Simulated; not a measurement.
Molecular dynamics of ZrO$_{2}$

The input (input.yaml):

```yaml
crystal:
  lattice:
    - [-3.5916, -3.5916, 0.0]
    - [3.5916, -3.5916, 0.0]
    - [0.0, 0.0, 5.179]
  atoms:
    - { symbol: Zr, position: [0.49313456, 0.52412154, -0.03805312] }
    - { symbol: Zr, position: [0.02560508, 0.5707385, 0.4341274] }
    - { symbol: O, position: [0.30773824, 0.79432597, 0.25338455] }
    - { symbol: O, position: [0.42320108, 0.84543181, 0.7340485] }
    - { symbol: O, position: [0.26035981, 0.3323449, 0.217509] }
    - { symbol: O, position: [0.23850565, 0.32299868, 0.73258086] }
    - { symbol: Zr, position: [0.00765776, 0.09567323, -0.01938452] }
    - { symbol: Zr, position: [0.53846136, 0.03041956, 0.43599733] }
    - { symbol: O, position: [0.75944031, 0.34367902, 0.25136429] }
    - { symbol: O, position: [0.67764685, 0.2054237, 0.8111569] }
    - { symbol: O, position: [0.76988532, 0.82118251, 0.24077037] }
    - { symbol: O, position: [0.92710504, 0.73870548, 0.83699877] }
basis:
  ecutwfc: 420.0
kpoints:
  mp_grid: { grid: [3, 3, 3] }
hamiltonian:
  xc: pbesol
  pseudopotentials: { kind: paw, paw: { folder: soft_1 } }
scf:
  occupations: { method: fermi_dirac, width: 0.24 }
  lower_state_search: "off"
md:
  timestep: 1.5
  n_steps: 400
  ensemble: nvt_langevin
  temperature: 2240.0
  initial_velocities: maxwell_boltzmann
  seed: 636616
  friction: 0.02
  temperature_schedule:
    - { n_steps: 300, end_temperature: 300.0 }
    - { n_steps: 100, end_temperature: 300.0 }
```

Command:

```bash
$ dft run input.yaml --threads 2 --pin off --max-ram 5120MiB --backend cpu --events-out ev --progress --plain --runs-dir out
```

It goes on from the last frame of an earlier run, with new velocities.

Output, in part (step lines):

```
md step     0: t =     0.00 fs  T =  2053.3 K (target 2240.0 K)  F+E_penalty+E_count = -21018.76267784 eV  E_kin = 3.184966 eV  (9 SCF iters)
md step     1: t =     1.50 fs  T =  2182.8 K (target 2236.8 K)  F+E_penalty+E_count = -21018.77754265 eV  E_kin = 3.385840 eV  (9 SCF iters)
md step     2: t =     3.00 fs  T =  2181.7 K (target 2230.3 K)  F+E_penalty+E_count = -21018.84832606 eV  E_kin = 3.384067 eV  (9 SCF iters)
md step     3: t =     4.50 fs  T =  2253.1 K (target 2223.8 K)  F+E_penalty+E_count = -21018.92380388 eV  E_kin = 3.494851 eV  (9 SCF iters)
md step     4: t =     6.00 fs  T =  2513.1 K (target 2217.4 K)  F+E_penalty+E_count = -21018.99592875 eV  E_kin = 3.898077 eV  (9 SCF iters)
md step     5: t =     7.50 fs  T =  2683.0 K (target 2210.9 K)  F+E_penalty+E_count = -21019.08787539 eV  E_kin = 4.161638 eV  (7 SCF iters)
md step     6: t =     9.00 fs  T =  2562.8 K (target 2204.4 K)  F+E_penalty+E_count = -21019.19479914 eV  E_kin = 3.975220 eV  (7 SCF iters)
md step     7: t =    10.50 fs  T =  2684.6 K (target 2198.0 K)  F+E_penalty+E_count = -21019.28485173 eV  E_kin = 4.164132 eV  (7 SCF iters)
[... lines left out ...]
md step   398: t =   597.00 fs  T =   303.8 K (target 300.0 K)  F+E_penalty+E_count = -21022.47539834 eV  E_kin = 0.471270 eV  (5 SCF iters)
md step   399: t =   598.50 fs  T =   262.9 K (target 300.0 K)  F+E_penalty+E_count = -21022.47797930 eV  E_kin = 0.407803 eV  (5 SCF iters)
md step   400: t =   600.00 fs  T =   314.3 K (target 300.0 K)  F+E_penalty+E_count = -21022.48132445 eV  E_kin = 0.487586 eV  (7 SCF iters)
```

The steps, from the saved trajectory:

```tsv
time (fs)	T (K)	potential energy less start (eV)
0	2053	0.000
19.5	2492	-0.733
39	1804	-1.248
58.5	1850	-0.438
78	2580	-1.817
97.5	1472	-1.862
117	2285	-1.978
136.5	1466	-1.873
156	586	-1.946
175.5	1325	-2.325
195	1641	-2.682
214.5	1647	-2.052
234	1650	-1.297
253.5	1972	-2.739
273	1120	-2.420
292.5	1067	-2.296
312	982	-2.079
331.5	898	-2.548
351	904	-2.779
370.5	938	-3.257
390	601	-3.010
409.5	635	-3.278
429	560	-3.535
448.5	293	-3.395
468	369	-3.513
487.5	392	-3.605
507	411	-3.428
526.5	491	-3.618
546	253	-3.549
565.5	349	-3.678
585	307	-3.714
```

All steps were run. The schedule's set-point averaged 462 K over the second half and the system 577 K, so it lags behind the ramp. A run of 0.6 ps of so small a system gives no equilibrium averages. Limits of this set-up: PAW files made for another functional.

Mean squared displacements from the first frame to the last, about the centre of mass: Zr 0.07 Å², O 0.38 Å².

Last frame:

```xyz
12
Lattice="-3.5916 -3.5916 0.0000 3.5916 -3.5916 0.0000 0.0000 0.0000 5.1790" Properties=species:S:1:pos:R:3
Zr 0.618 -3.801 -0.159
Zr 2.329 -1.847 2.473
O 2.353 -3.700 1.341
O 2.340 -3.623 3.901
O 0.632 -2.012 0.959
O 0.556 -1.774 3.556
Zr 0.517 -0.173 -0.087
Zr -1.265 -1.999 2.512
O -1.287 -3.688 1.350
O -1.318 -3.627 3.972
O 0.549 -5.547 0.973
O 0.521 -5.434 3.556
```

Time of the run: 35 min on 2 threads of Arm Neoverse V1 (shared host), peak memory 0.57 GiB.
